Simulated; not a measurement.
This script for a comparison of functionals at one structure of MgPd₅, space group R32 with the program, Python API holds a mistake.

`mgpd5.cif`
```cif
data_MgPd5
_cell_length_a 5.329025
_cell_length_b 5.329025
_cell_length_c 5.329025
_cell_angle_alpha 53.60705
_cell_angle_beta 53.60705
_cell_angle_gamma 53.60705
_symmetry_space_group_name_H-M 'P 1'
_symmetry_Int_Tables_number 1
loop_
_symmetry_equiv_pos_as_xyz
'x, y, z'
loop_
_atom_site_label
_atom_site_type_symbol
_atom_site_fract_x
_atom_site_fract_y
_atom_site_fract_z
Mg1 Mg    0.000000    0.000000    0.000000
Pd2 Pd    0.500000    0.831660    0.168340
Pd3 Pd    0.831660    0.168340    0.500000
Pd4 Pd    0.331729    0.331729    0.331729
Pd5 Pd    0.668271    0.668271    0.668271
Pd6 Pd    0.168340    0.500000    0.831660
```

Script `mgpd5_xc.py`:
```python
# -*- coding: utf-8 -*-
import dft as az
from ase.io import read
from tabulate import tabulate

K_DENSITY = 3.8
SMEARING = 'gaussian'
SMEARING_WIDTH = 0.05

atoms = read('mgpd5.cif')
system = az.Crystal.from_ase(atoms)

setup = system.calculation()
setup = setup.kpoints(density=K_DENSITY)
setup = setup.basis(21 * az.Ha)
setup = setup.occupations(SMEARING, width=SMEARING_WIDTH)
setup = setup.forces()
setup = setup

rows = []
for value in ['pbesol', 'r2scan', 'lda']:
    rep = setup.functional(value).run(threads=1).report
    rows.append((value, rep['free_energy_ev'] / len(rep['lattice']['sites']), rep['n_iterations'], sum(rep['stress_gpa'][i][i] for i in range(3)) / 3, max(abs(f) for row in rep['forces_ev_ang'] for f in row), rep['n_kpoints']))

print(tabulate(rows, headers=['functional', 'F/atom (eV)', 'iterations', 'P (GPa)', 'max component (eV/A)', 'k-points'], floatfmt='.4f', tablefmt='github'))
```

Output of `python mgpd5_xc.py`:
```text
Traceback (most recent call last):
  File "mgpd5_xc.py", line 23, in <module>
    rows.append((value, rep['free_energy_ev'] / len(rep['lattice']['sites']), rep['n_iterations'], sum(rep['stress_gpa'][i][i] for i in range(3)) / 3, max(abs(f) for row in rep['forces_ev_ang'] for f in row), rep['n_kpoints']))
                                                                                                   ~~~^^^^^^^^^^^^^^^^^^^^^^^^^^^^^^^^^^^^^^^^^^^
  File "mgpd5_xc.py", line 23, in <genexpr>
    rows.append((value, rep['free_energy_ev'] / len(rep['lattice']['sites']), rep['n_iterations'], sum(rep['stress_gpa'][i][i] for i in range(3)) / 3, max(abs(f) for row in rep['forces_ev_ang'] for f in row), rep['n_kpoints']))
                                                                                                       ~~~^^^^^^^^^^^^^^
KeyError: 'stress_gpa'
```

What is wrong, and how is it mended?

The fault: the script reads a product that it never asked for. Mended:

```diff
--- before
+++ after
@@ -17,3 +17,3 @@
 setup = setup.forces()
-setup = setup
+setup = setup.stress()
```

After the fix:

```console
$ python mgpd5_xc.py
| functional   |   F/atom (eV) |   iterations |   P (GPa) |   max component (eV/A) |   k-points |
|--------------|---------------|--------------|-----------|------------------------|------------|
| pbesol       |    -6074.5253 |            8 |   -3.9593 |                 0.0344 |         32 |
| r2scan       |    -6142.8455 |            9 |   -0.5972 |                 0.0173 |         32 |
| lda          |    -6021.0570 |            8 |   -9.0419 |                 0.0474 |         32 |
```

Notes:
- The run is spin-unpolarised.
- Pressure is positive in compression.
- The structure comes from a database of computed cells and needn't be a stable or known phase.
- Total energies of different functionals can't be compared; pressures, moments and gaps at this one structure can.
- It ran for 61 s on 1 thread of Arm Neoverse V2, with other jobs on the host, peak memory 0.9 GiB.
